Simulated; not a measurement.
# TmCu: what a guessed cell relaxes into, part 2 of 2

Where does this trial cell of TmCu go when cell and atoms are let free?

DFT PBE, scalar-relativistic, plane waves, PAW; 4f electrons in the core of a trivalent norm-conserving potential. The steps go on from the part before.

## Step 4: Full relaxation

The end of the coarse run is made exact in the group found at a tolerance of 0.06 Å and reduced to its primitive cell.

The input, input.yaml:

```yaml
crystal:
  lattice:
    - [3.4077131414, 0.0, 0.0]
    - [0.0, 3.4077131414, 0.0]
    - [0.0, 0.0, 3.4077131414]
  atoms:
    - { symbol: Tm, position: [0.5, 0.5, 0.5] }
    - { symbol: Cu, position: [0.0, 0.0, 0.0] }
basis:
  ecutwfc: 690
kpoints:
  mp_grid: { grid: [16, 16, 16] }
hamiltonian:
  xc: pbe
  pseudopotentials:
    kind: paw
    paw: { Tm: "pseudopotentials/pbe/nc/lanthanide_3plus/Tm.nc.paw" }
scf:
  occupations: { method: gaussian, width: 0.1 }
output:
  forces: true
  stress: true
  eigenvalues: true
  write_density: true
  write_potential: true
  elf: true
  volumetric_format: npy
relax:
  adjacent_minimum: "off"
  f_tol: 0.01
  max_steps: 80
  cell: { stress_tol: 0.05 }
```

Command:

```bash
$ dft run input.yaml --threads 1 --pin off --max-ram 2560MiB --backend cpu --events-out ev --progress --plain --runs-dir out
```

The log of the run:

```text
Warning: RAYON_NUM_THREADS=1 ignored (pool sized by the plan → 1); use --threads N
Tm: read from a norm-conserving record beside PAW files; such a site has no one-centre terms, and under a hybrid no exact exchange with its core (scaled_semilocal), whatever hamiltonian.pseudopotentials.frozen_core_exchange says
[... 9 set-up lines as earlier in the session ...]
Crystal: 2 atoms, lattice volume = 39.572 Å³
Basis set: ecut = 690 eV, 1647 PW (Γ), exchange–correlation on 60×60×60 points (8 copies of the dense FFT grid, shifted against one another)
Bands: 19, of which v1, the nominal top of the filled ones, is band 15 counted from 1 (14 counted from 0)
[... 1 set-up line as earlier in the session ...]
Space group: Pm-3m (ITA 221), of the structure as read, at distance tolerance 3.4e-5 Å
k-points: 165 of 4096
[... 7 set-up lines as earlier in the session ...]
SCF iter   1: F=—  HF=-7882.086695 eV  |F-HF|=—  |Δ(HF+E_count)|=         —  Δρ=6.96e-1  dr2=1.61e2  ethr=3.10e-3  ⟨swp⟩=4.7  Hψ=12388  notcnv=0
preconditioner: auto → none  [metal: Δε(μ)=0.003 eV  Ē_g=3.756 eV  σ=0.100 eV  W_gap=0.02  n_scr=6 (ndim 8)  ℏωp=22.1 eV  f_vac=0.000  D(μ)=7.21/eV (n_scr^D=122)  sad-step TF]
SCF iter   2: F=—  HF=-7878.316888 eV  |F-HF|=—  |Δ(HF+E_count)|=    3.77e0  Δρ=4.93e-1  dr2=7.71e1  ethr=3.10e-3  ⟨swp⟩=2.5  Hψ=5780  notcnv=0  defer=1
SCF iter   3: F=—  HF=-7875.919937 eV  |F-HF|=—  |Δ(HF+E_count)|=    2.40e0  Δρ=3.15e-1  dr2=3.51e1  ethr=3.10e-3  ⟨swp⟩=2.4  Hψ=6422  notcnv=0  defer=1
SCF iter   4: F=—  HF=-7874.098323 eV  |F-HF|=—  |Δ(HF+E_count)|=    1.82e0  Δρ=1.11e-1  dr2=4.56e0  ethr=3.10e-3  ⟨swp⟩=2.1  Hψ=5727  notcnv=0  defer=6
SCF iter   5: F=—  HF=-7873.754334 eV  |F-HF|=—  |Δ(HF+E_count)|=   3.44e-1  Δρ=2.36e-2  dr2=1.89e-1  ethr=3.10e-3  ⟨swp⟩=2.0  Hψ=5080  notcnv=0  defer=7
SCF iter   6: F=—  HF=-7873.737392 eV  |F-HF|=—  |Δ(HF+E_count)|=   1.69e-2  Δρ=1.17e-2  dr2=4.99e-2  ethr=6.30e-4  ⟨swp⟩=1.8  Hψ=3978  notcnv=0  defer=7
SCF iter   7: F=—  HF=-7873.731206 eV  |F-HF|=—  |Δ(HF+E_count)|=   6.19e-3  Δρ=3.98e-3  dr2=5.95e-3  ethr=1.66e-4  ⟨swp⟩=1.0  Hψ=3130  notcnv=0  defer=7
SCF iter   8: F=—  HF=-7873.730518 eV  |F-HF|=—  |Δ(HF+E_count)|=   6.88e-4  Δρ=1.91e-3  dr2=1.35e-3  ethr=1.98e-5  ⟨swp⟩=1.0  Hψ=3384  notcnv=0  defer=7
SCF iter   9: F=—  HF=-7873.730331 eV  |F-HF|=—  |Δ(HF+E_count)|=   1.87e-4  Δρ=9.54e-5  dr2=3.63e-6  ethr=4.51e-6  ⟨swp⟩=2.0  Hψ=3992  notcnv=0  defer=7
SCF iter  10: F=—  HF=-7873.730336 eV  |F-HF|=—  |Δ(HF+E_count)|=   4.59e-6  Δρ=1.12e-5  dr2=6.79e-8  ethr=3.33e-10  ⟨swp⟩=8.2  Hψ=24294  notcnv=0
SCF iter  11: F=-7873.730336 eV  HF=-7873.730336 eV  |F-HF|=1.71e-8  |Δ(HF+E_count)|=   1.58e-8  Δρ=7.25e-6  dr2=2.02e-8  ethr=2.26e-10  ⟨swp⟩=5.8  Hψ=17999  notcnv=0
SCF 1 converged in 11 iterations: F = -7873.730336 eV  dr2 = 2.02e-8
relax step   1: F+E_penalty+E_count = -7873.73033573 eV  Δ(F+E_penalty+E_count) = +0.000e0 eV  max|allowed force component| = 4.174e-30 eV/Å  Δτ_max = 0.0000 Å  P = +0.163 GPa  Ω = 39.572 Å³  (11 SCF iters, dr2 threshold 1.00e-7 eV, accepted)
Crystal: 2 atoms, lattice volume = 39.712 Å³
[... 2 set-up lines as earlier in the session ...]
iter 1 solved again at ethr=3.08e-6 eV; its pass at ethr=3.10e-3 eV (dr2=9.25e-4 eV) is discarded
SCF iter   1: F=—  HF=-7873.730236 eV  |F-HF|=—  |Δ(HF+E_count)|=         —  Δρ=1.60e-3  dr2=8.60e-4  ethr=3.08e-6  ⟨swp⟩=1.0  Hψ=13468  notcnv=0
preconditioner: auto → none  [metal: Δε(μ)=0.018 eV  Ē_g=12.289 eV  σ=0.100 eV  W_gap=0.10  n_scr=6 (ndim 8)  ℏωp=26.4 eV  f_vac=0.000  D(μ)=0.92/eV (n_scr^D=6)]
SCF iter   2: F=—  HF=-7873.730114 eV  |F-HF|=—  |Δ(HF+E_count)|=   1.22e-4  Δρ=1.43e-4  dr2=3.39e-6  ethr=2.87e-6  ⟨swp⟩=2.1  Hψ=3895  notcnv=0
SCF iter   3: F=—  HF=-7873.730122 eV  |F-HF|=—  |Δ(HF+E_count)|=   8.09e-6  Δρ=8.34e-5  dr2=2.56e-6  ethr=1.13e-8  ⟨swp⟩=2.0  Hψ=5615  notcnv=0
iter 4 did not close the SCF: its close was put off for the readings that it lacked (scf_convergence_deferred on its scf_iter line)
SCF iter   4: F=-7873.730122 eV  HF=-7873.730122 eV  |F-HF|=4.50e-8  |Δ(HF+E_count)|=   3.59e-7  Δρ=1.63e-5  dr2=3.31e-8  ethr=8.55e-9  ⟨swp⟩=2.2  Hψ=4093  notcnv=0
iter 5 did not close the SCF: its close was put off for the readings that it lacked (scf_convergence_deferred on its scf_iter line)
SCF iter   5: F=-7873.730122 eV  HF=-7873.730122 eV  |F-HF|=6.65e-9  |Δ(HF+E_count)|=   5.42e-8  Δρ=5.29e-6  dr2=3.18e-9  ethr=1.10e-10  ⟨swp⟩=2.0  Hψ=4633  notcnv=0
SCF iter   6: F=-7873.730122 eV  HF=-7873.730122 eV  |F-HF|=6.82e-11  |Δ(HF+E_count)|=   8.02e-9  Δρ=5.72e-7  dr2=9.41e-11  ethr=1.06e-11  ⟨swp⟩=5.0  Hψ=17575  notcnv=0
SCF 2 converged in 6 iterations: F = -7873.730122 eV  dr2 = 9.41e-11
relax step   2: F+E_penalty+E_count = -7873.73012174 eV  Δ(F+E_penalty+E_count) = +2.140e-4 eV  max|allowed force component| = 9.861e-31 eV/Å  Δτ_max = 0.0000 Å  P = -0.140 GPa  Ω = 39.712 Å³  energy of the carried Pulay correction = -2.237e-4 eV  (6 SCF iters, dr2 threshold 6.61e-8 eV, accepted)
Crystal: 2 atoms, lattice volume = 39.647 Å³
iter 1 solved again at ethr=6.65e-7 eV; its pass at ethr=3.10e-3 eV (dr2=1.99e-4 eV) is discarded
SCF iter   1: F=—  HF=-7873.730269 eV  |F-HF|=—  |Δ(HF+E_count)|=         —  Δρ=7.48e-4  dr2=1.87e-4  ethr=6.65e-7  ⟨swp⟩=1.0  Hψ=13457  notcnv=0
preconditioner: auto → none  [metal: Δε(μ)=0.019 eV  Ē_g=12.279 eV  σ=0.100 eV  W_gap=0.11  n_scr=6 (ndim 8)  ℏωp=26.4 eV  f_vac=0.000  D(μ)=0.91/eV (n_scr^D=6)]
SCF iter   2: F=—  HF=-7873.730241 eV  |F-HF|=—  |Δ(HF+E_count)|=   2.71e-5  Δρ=6.30e-5  dr2=7.70e-7  ethr=6.23e-7  ⟨swp⟩=2.1  Hψ=3925  notcnv=0
SCF iter   3: F=—  HF=-7873.730254 eV  |F-HF|=—  |Δ(HF+E_count)|=   1.24e-5  Δρ=3.91e-5  dr2=5.61e-7  ethr=2.57e-9  ⟨swp⟩=2.0  Hψ=5615  notcnv=0
iter 4 did not close the SCF: its close was put off for the readings that it lacked (scf_convergence_deferred on its scf_iter line)
SCF iter   4: F=-7873.730254 eV  HF=-7873.730254 eV  |F-HF|=9.03e-9  |Δ(HF+E_count)|=   7.91e-8  Δρ=7.36e-6  dr2=6.90e-9  ethr=1.87e-9  ⟨swp⟩=2.2  Hψ=4089  notcnv=0
iter 5 did not close the SCF: its close was put off for the readings that it lacked (scf_convergence_deferred on its scf_iter line)
SCF iter   5: F=-7873.730254 eV  HF=-7873.730254 eV  |F-HF|=1.39e-9  |Δ(HF+E_count)|=   1.10e-8  Δρ=2.42e-6  dr2=6.59e-10  ethr=2.30e-11  ⟨swp⟩=2.0  Hψ=4637  notcnv=0
SCF iter   6: F=-7873.730254 eV  HF=-7873.730254 eV  |F-HF|=1.55e-11  |Δ(HF+E_count)|=   1.68e-9  Δρ=2.72e-7  dr2=2.11e-11  ethr=2.20e-12  ⟨swp⟩=4.6  Hψ=16590  notcnv=0
SCF 3 converged in 6 iterations: F = -7873.730254 eV  dr2 = 2.11e-11
relax step   3: F+E_penalty+E_count = -7873.73025369 eV  Δ(F+E_penalty+E_count) = -1.320e-4 eV  max|allowed force component| = 1.611e-30 eV/Å  Δτ_max = 0.0000 Å  P = -0.000 GPa  Ω = 39.647 Å³  energy of the carried Pulay correction = -1.202e-4 eV  (6 SCF iters, dr2 threshold 4.89e-8 eV, accepted)
[... 1 set-up line as earlier in the session ...]
iter 1 solved again at ethr=9.54e-9 eV; its pass at ethr=3.10e-3 eV (dr2=2.86e-6 eV) is discarded
SCF iter   1: F=—  HF=-7873.730383 eV  |F-HF|=—  |Δ(HF+E_count)|=         —  Δρ=8.79e-6  dr2=1.85e-9  ethr=9.54e-9  ⟨swp⟩=4.0  Hψ=22244  notcnv=0
preconditioner: auto → none  [metal: Δε(μ)=0.020 eV  Ē_g=12.284 eV  σ=0.100 eV  W_gap=0.11  n_scr=6 (ndim 8)  ℏωp=26.4 eV  f_vac=0.000  D(μ)=0.91/eV (n_scr^D=6)]
SCF iter   2: F=—  HF=-7873.730387 eV  |F-HF|=—  |Δ(HF+E_count)|=   3.89e-6  Δρ=4.50e-6  dr2=5.27e-10  ethr=6.16e-12  ⟨swp⟩=2.3  Hψ=5759  notcnv=0
SCF iter   3: F=—  HF=-7873.730387 eV  |F-HF|=—  |Δ(HF+E_count)|=   2.26e-9  Δρ=7.86e-7  dr2=1.44e-10  ethr=1.76e-12  ⟨swp⟩=2.0  Hψ=4937  notcnv=0
iter 4 did not close the SCF: its close was put off for the readings that it lacked (scf_convergence_deferred on its scf_iter line)
SCF iter   4: F=-7873.730387 eV  HF=-7873.730387 eV  |F-HF|=2.73e-12  |Δ(HF+E_count)|=  1.18e-11  Δρ=1.04e-7  dr2=2.10e-12  ethr=1.00e-12  ⟨swp⟩=1.4  Hψ=3320  notcnv=0
iter 5 did not close the SCF: its close was put off for the readings that it lacked (scf_convergence_deferred on its scf_iter line)
SCF iter   5: F=-7873.730387 eV  HF=-7873.730387 eV  |F-HF|=2.73e-12  |Δ(HF+E_count)|=    0.00e0  Δρ=6.41e-8  dr2=6.79e-13  ethr=1.00e-12  ⟨swp⟩=1.0  Hψ=3135  notcnv=0
iter 6 did not close the SCF: its close was put off for the readings that it lacked (scf_convergence_deferred on its scf_iter line)
SCF iter   6: F=-7873.730387 eV  HF=-7873.730387 eV  |F-HF|=1.82e-12  |Δ(HF+E_count)|=    0.00e0  Δρ=9.00e-9  dr2=6.27e-15  ethr=1.00e-12  ⟨swp⟩=1.0  Hψ=3135  notcnv=0
iter 7 did not close the SCF: its close was put off for the readings that it lacked (scf_convergence_deferred on its scf_iter line)
SCF iter   7: F=-7873.730387 eV  HF=-7873.730387 eV  |F-HF|=1.82e-12  |Δ(HF+E_count)|=  9.09e-13  Δρ=2.15e-9  dr2=1.26e-15  ethr=1.00e-12  ⟨swp⟩=1.0  Hψ=3135  notcnv=0
SCF iter   8: F=-7873.730387 eV  HF=-7873.730387 eV  |F-HF|=0.00e0  |Δ(HF+E_count)|=  9.09e-13  Δρ=2.90e-10  dr2=2.80e-17  ethr=1.00e-12  ⟨swp⟩=2.0  Hψ=8444  notcnv=0
SCF 4 converged in 8 iterations: F = -7873.730387 eV  dr2 = 2.80e-17
relax step   4: F+E_penalty+E_count = -7873.73038687 eV  Δ(F+E_penalty+E_count) = -1.332e-4 eV  max|allowed force component| = 7.067e-31 eV/Å  Δτ_max = 0.0000 Å  P = +0.005 GPa  Ω = 39.647 Å³  stress off target by 4.63e-3 GPa  SCF on the basis re-selected at this cell (its energy is not comparable with the rows above)  (8 SCF iters)
basis re-selected at this cell: Δ(F+E_penalty+E_count) = -1.332e-4 eV, ΔP = +0.005 GPa vs the last step (what re-selecting the basis moved, of the pressure what is left beyond the Pulay correction that the steps carried, after the strain that the cell walked since its last selection, with what the two solves' SCF thresholds leave and, on support functions, any second-order correction that the steps lacked; it is no measure of the basis error at this ecutwfc). This SCF's stress stands 4.63e-3 GPa from its target on what of the cell is left free (relax.cell.stress_tol is 5.00e-2 GPa) and its largest allowed force component is 7.07e-31 eV/Å (relax.f_tol is 1.00e-2 eV/Å): within both
SCF converged after 8 iterations
Free energy (F): -7873.730387 eV
Harris-Foulkes:  -7873.730387 eV  (|F-HF|=0.00e0)
Internal energy: -7873.725822 eV  (E = F + TS)
E sigma→0 (E₀):  -7873.728104 eV
Entropy (-TS):   -0.004565 eV (-2.282 meV/atom)
Fermi energy:    12.932603 eV
--- Per-component energies (eV) ---
  E_band       = -559.020166
  E_kinetic    = 611.776828
  E_local      = -5617.795746  (includes V_loc(G=0)·N_el)
  E_nonlocal   = 368.785155
  E_hartree    = 2426.390562
  E_xc         = -406.856319
  E_vxc        = -326.605496  (∫ρ·V_xc dr)
  E_paw        = -1660.653779  (= ΣΔE_a)
  E_vpaw       = -447.962114  (= ΣTr[D̂ρ^β])
  E_aug_tail   = 0.000083  (compensation charges beyond the density's cutoff)
  E_ewald      = -3595.372606
  E_smearing   = -0.004565  (= −TS)
  E_closure    = -0.000000  (closes the sum)
  Σ components = -7873.730387   (vs F -7873.730387, Δ=0.00e0)
--- Forces (eV/Å), atoms counted from 1 ---
  atom   1  Tm     0.00000000     0.00000000    -0.00000000
  atom   2  Cu     0.00000000    -0.00000000     0.00000000
  max |Σ_I F_I| component: 1.25e-30 eV/Å
--- Stress (GPa, compression-positive) ---
        0.004633      -0.000000      -0.000000
       -0.000000       0.004633      -0.000000
       -0.000000      -0.000000       0.004633
  P = ⅓ Tr σ = 0.0046 GPa (0.046 kbar)
--- Band table (eV; the first three rows and the last of 165) ---
  k-point 0: bands = ["-99.9937", "-57.3526", "-57.3526", "-57.3526", "-39.6657", "-12.3297", "-12.3297", "-12.3297", "5.7251", "9.1832", "9.1832", "9.9692", "9.9692", "9.9692", "13.5744", "13.5744", "18.3828", "18.3828", "18.3828"]
  k-point 1: bands = ["-99.9937", "-57.3526", "-57.3526", "-57.3526", "-39.6650", "-12.3456", "-12.3284", "-12.3284", "5.7948", "9.1981", "9.2039", "9.9666", "9.9666", "9.9725", "13.5706", "13.5750", "17.8908", "17.8908", "18.3825"]
  k-point 2: bands = ["-99.9937", "-57.3528", "-57.3526", "-57.3526", "-39.6631", "-12.3904", "-12.3248", "-12.3248", "6.0003", "9.2411", "9.2615", "9.9595", "9.9595", "9.9821", "13.5431", "13.5595", "17.1971", "17.1971", "18.3813"]
  k-point 164: bands = ["-99.9936", "-57.3536", "-57.3536", "-57.3536", "-39.6136", "-12.6222", "-12.6222", "-12.6222", "9.6922", "9.6922", "9.6922", "10.2837", "10.2837", "11.2297", "11.2297", "11.2297", "14.7785", "19.4439", "19.4439"]
--- Relaxed structure (3 steps of the walk, 3 accepted, 1 SCFs on fresh bases) ---
  F+E_penalty+E_count = -7873.73038687 eV   max|allowed force component| = 7.067e-31 eV/Å   (the final SCF, on the basis selected at the relaxed cell)
  cell:  # Å, volume = 39.6474 Å³
    - [3.409872404350612, 0.0, 0.0]
    - [-9.62964972193618e-35, 3.409872404350612, -2.407412430484045e-35]
    - [-3.209883240645393e-35, -2.407412430484045e-35, 3.409872404350612]
  atoms:
    - { symbol: Tm, position: [0.5, 0.5, 0.5] }
    - { symbol: Cu, position: [-8.830747816022089e-36, -7.358956513353748e-37, 2.943582605338287e-37] }
```

It took 2.2 min on 1 thread of Intel Xeon at 2.50GHz (Skylake/Cascade Lake), shared host; peak memory 0.51 GiB.

The steps of the relaxation:

```
step  E - E(step 1) (eV/cell)  largest force component (eV/Å)  pressure (GPa)  volume (Å³)
   1                   0.0000                          0.0000            0.16        39.57
   2                   0.0002                          0.0000           -0.14        39.71
   3                   0.0001                          0.0000            0.00        39.65
   4                  -0.0001                          0.0000            0.00        39.65
```

Step 1 is the start. Step 4 repeats the geometry before it on a plane-wave basis chosen anew for that cell, so its energy need not be comparable with the rows above.

|  | before | after | change |
| --- | --- | --- | --- |
| a (Å) | 3.408 | 3.410 | +0.1 % |
| b (Å) | 3.408 | 3.410 | +0.1 % |
| c (Å) | 3.408 | 3.410 | +0.1 % |
| volume (Å³/atom) | 19.79 | 19.82 | +0.2 % |
| shortest distance (Å) | 2.951 | 2.953 | +0.1 % |
| space group (0.01 Å) | Pm-3m | Pm-3m | same |

Forces and stress were held to the start's 48 operations: a distortion of lower symmetry was not tested.

Density in a lattice plane of the grid's cell (edges 3.41 and 3.41 Å, at 0.500 of the third edge), which holds Tm.

Values in e/Å³, 12 rows by 12 columns:
```
0.14 0.14 0.13 0.13 0.12 0.12 0.11 0.12 0.12 0.13 0.13 0.14
0.13 0.13 0.13 0.14 0.17 0.22 0.24 0.22 0.17 0.14 0.13 0.13
0.12 0.13 0.14 0.24 0.49 0.93 1.18 0.93 0.49 0.24 0.14 0.13
0.11 0.12 0.17 0.49 1.41 2.68 3.19 2.68 1.41 0.49 0.17 0.12
0.10 0.12 0.22 0.93 2.68 3.14 2.53 3.14 2.68 0.93 0.22 0.12
0.09 0.11 0.24 1.18 3.19 2.53 1.28 2.53 3.19 1.18 0.24 0.11
0.10 0.12 0.22 0.93 2.68 3.14 2.53 3.14 2.68 0.93 0.22 0.12
0.11 0.12 0.17 0.49 1.41 2.68 3.19 2.68 1.41 0.49 0.17 0.12
0.12 0.13 0.14 0.24 0.49 0.93 1.18 0.93 0.49 0.24 0.14 0.13
0.13 0.13 0.13 0.14 0.17 0.22 0.24 0.22 0.17 0.14 0.13 0.13
0.14 0.14 0.13 0.13 0.12 0.12 0.11 0.12 0.12 0.13 0.13 0.14
0.15 0.14 0.13 0.12 0.11 0.10 0.09 0.10 0.11 0.12 0.13 0.14
```
Columns run along the first of these edges and rows up along the second, over one cell in 12 and 12 even steps from the bottom left corner. Atoms in the plane (fractional): Tm at (0.50, 0.50).

ELF in the same plane.

Values, 12 rows by 12 columns:
```
0.44 0.44 0.40 0.28 0.15 0.09 0.07 0.09 0.15 0.28 0.40 0.44
0.44 0.40 0.28 0.15 0.10 0.11 0.13 0.11 0.10 0.15 0.28 0.40
0.37 0.28 0.15 0.16 0.36 0.58 0.66 0.58 0.36 0.16 0.15 0.28
0.24 0.15 0.10 0.36 0.79 0.86 0.85 0.86 0.79 0.36 0.10 0.15
0.14 0.09 0.11 0.58 0.86 0.65 0.38 0.65 0.86 0.58 0.11 0.09
0.10 0.07 0.13 0.66 0.85 0.38 0.04 0.38 0.85 0.66 0.13 0.07
0.14 0.09 0.11 0.58 0.86 0.65 0.38 0.65 0.86 0.58 0.11 0.09
0.24 0.15 0.10 0.36 0.79 0.86 0.85 0.86 0.79 0.36 0.10 0.15
0.37 0.28 0.15 0.16 0.36 0.58 0.66 0.58 0.36 0.16 0.15 0.28
0.44 0.40 0.28 0.15 0.10 0.11 0.13 0.11 0.10 0.15 0.28 0.40
0.44 0.44 0.40 0.28 0.15 0.09 0.07 0.09 0.15 0.28 0.40 0.44
0.44 0.44 0.44 0.37 0.24 0.14 0.10 0.14 0.24 0.37 0.44 0.44
```
Columns run along the first of these edges and rows up along the second, over one cell in 12 and 12 even steps from the bottom left corner. Atoms in the plane (fractional): Tm at (0.50, 0.50).

Both are smooth fields of the valence electrons: close to the nuclei they are not physical.

## Step 5: Changing settings: mp_grid.grid [20, 20, 20], hubbard.sites [{species: Cu, l: d, u_eff: 5.0}], hubbard.double_counting amf, dr2_threshold 0.0001, ecutwfc left out

The input, input.yaml:

```yaml
crystal:
  lattice:
    - [3.4098724044, 0.0, 0.0]
    - [0.0, 3.4098724044, 0.0]
    - [0.0, 0.0, 3.4098724044]
  atoms:
    - { symbol: Tm, position: [0.5, 0.5, 0.5] }
    - { symbol: Cu, position: [0.0, 0.0, 0.0] }
kpoints:
  mp_grid: { grid: [20, 20, 20] }
hamiltonian:
  xc: pbe
  pseudopotentials:
    kind: paw
    paw: { Tm: "pseudopotentials/pbe/nc/lanthanide_3plus/Tm.nc.paw" }
  hubbard: { sites: [{ species: Cu, l: d, u_eff: 5.0 }], double_counting: amf }
scf:
  occupations: { method: gaussian, width: 0.1 }
  convergence: { dr2_threshold: 0.0001 }
output:
  forces: true
  eigenvalues: true
  stress: true
```

Command:

```bash
$ dft run input.yaml --threads 1 --pin off --max-ram 2560MiB --backend cpu --events-out ev --progress --plain --runs-dir out
```

The log of the run (excerpt; [...] marks lines left out):

```text
Warning: scf.convergence.dr2_threshold = 1e-4 eV is looser than this run's default, which is 1e-7 eV or tighter. The error in the forces grows as the threshold's square root, so leave the key out unless less accurate forces are enough
Warning: output.stress: scf.convergence.dr2_threshold = 1e-4 eV is looser than the 2e-10 eV advised for a printed stress (1e-10 eV for each atom of the cell: 2). What an SCF threshold leaves in a stress goes as its square root, and in the free energy as the threshold itself, and one [...]
Warning: RAYON_NUM_THREADS=1 ignored (pool sized by the plan → 1); use --threads N
Tm: read from a norm-conserving record beside PAW files; such a site has no one-centre terms, and under a hybrid no exact exchange with its core (scaled_semilocal), whatever hamiltonian.pseudopotentials.frozen_core_exchange says
Cu: projections on atomic orbitals take those of the free atom [Ne] 3s2 3p6 3d10 4s1, of charge +0.00 (hamiltonian.pseudopotentials.projection_atoms); the dataset's partial waves leave at most 2.0e-6 of an orbital's norm unspanned inside its sphere
[...]
[... 1 set-up line as earlier in the session ...]
[...]
k-points: 286 of 8000
[...]
SCF iter   1: F=—  HF=-7882.082086 eV  |F-HF|=—  |Δ(HF+E_count)|=         —  Δρ=6.97e-1  dr2=1.61e2  ethr=3.10e-3  ⟨swp⟩=4.7  Hψ=21410  notcnv=0
[...]
SCF iter   9: F=-7873.729203 eV  HF=-7873.729256 eV  |F-HF|=5.34e-5  |Δ(HF+E_count)|=   3.96e-5  Δρ=3.96e-4  dr2=6.02e-5  ethr=3.33e-7  ⟨swp⟩=4.4  Hψ=24879  notcnv=0
[...]
SCF converged after 9 iterations
Free energy (F): -7873.729203 eV
[...]
E sigma→0 (E₀):  -7873.726869 eV
Entropy (-TS):   -0.004667 eV (-2.334 meV/atom)
Fermi energy:    12.933115 eV
[...]
DFT+U double counting: amf (around mean field; hamiltonian.hubbard.double_counting)
--- Forces (eV/Å), atoms counted from 1 ---
  atom   1  Tm     0.00000000    -0.00000000     0.00000000
  atom   2  Cu     0.00000000    -0.00000000    -0.00000000
[...]
--- Stress (GPa, compression-positive) ---
       -0.005130      -0.000000      -0.000000
        0.000000      -0.005130       0.000000
        0.000000       0.000000      -0.005130
  P = ⅓ Tr σ = -0.0051 GPa (-0.051 kbar)
--- Band table (eV; the first three rows and the last of 286) ---
  k-point 0: bands = ["-99.9865", "-57.3455", "-57.3455", "-57.3455", "-39.6683", "-12.3317", "-12.3317", "-12.3317", "5.7257", "9.1963", "9.1963", "9.9688", "9.9688", "9.9688", "13.5760", "13.5760", "18.3814", "18.3814", "18.3814"]
[...]
Occupation matrices written to <dir>
```

It took 74 s on 1 thread of Intel Xeon at 2.50GHz (Skylake/Cascade Lake), shared host; peak memory 0.88 GiB.

```csv
run,ending,energy change,pressure (GPa),gap (eV),force (eV/Å),cycles,time
step 4,converged,0,0.0,0.00,0.00,-,2.2 min
variant,converged,+0.6 meV/atom (Hubbard term changed: no physical gain or loss),0.0,0.00,0.00,9,74 s
```

Changing the k-point mesh, Hubbard U, double counting of the Hubbard term, convergence setting and cutoff moves the energy by +0.6 meV/atom. The U term adds an energy of its own, so the shift says nothing about which run is better.

## Step 6: Results

The summary covers parts 1 to 2. Changes of volume or cell count from the first structure of part 1.

| quantity | value |
| --- | --- |
| symmetry at the end (tolerance 0.05 Å) | space group Pm-3m (No. 221) |
| conventional cell | a = 3.410 Å, b = 3.410 Å, c = 3.410 Å, α = 90.00°, β = 90.00°, γ = 90.00° |
| volume | 19.82 Å³/atom |
| energy over the elements | -0.35 eV/atom |
| gap on the mesh | none (metal) |

What this shows: The space group Pm-3m (No. 221) is kept, and the volume per atom grows by 7.5 % from the first guess. It lies below the elements, which doesn't yet make it stable: competing phases were not computed in this session. No finished test with a distortion of lower symmetry is shown, so the end may be a saddle point. Spin-orbit coupling is left out for Tm. The lanthanide's 4f electrons sit in the core of its potential, so it is trivalent by construction and shows no f bands or moments.
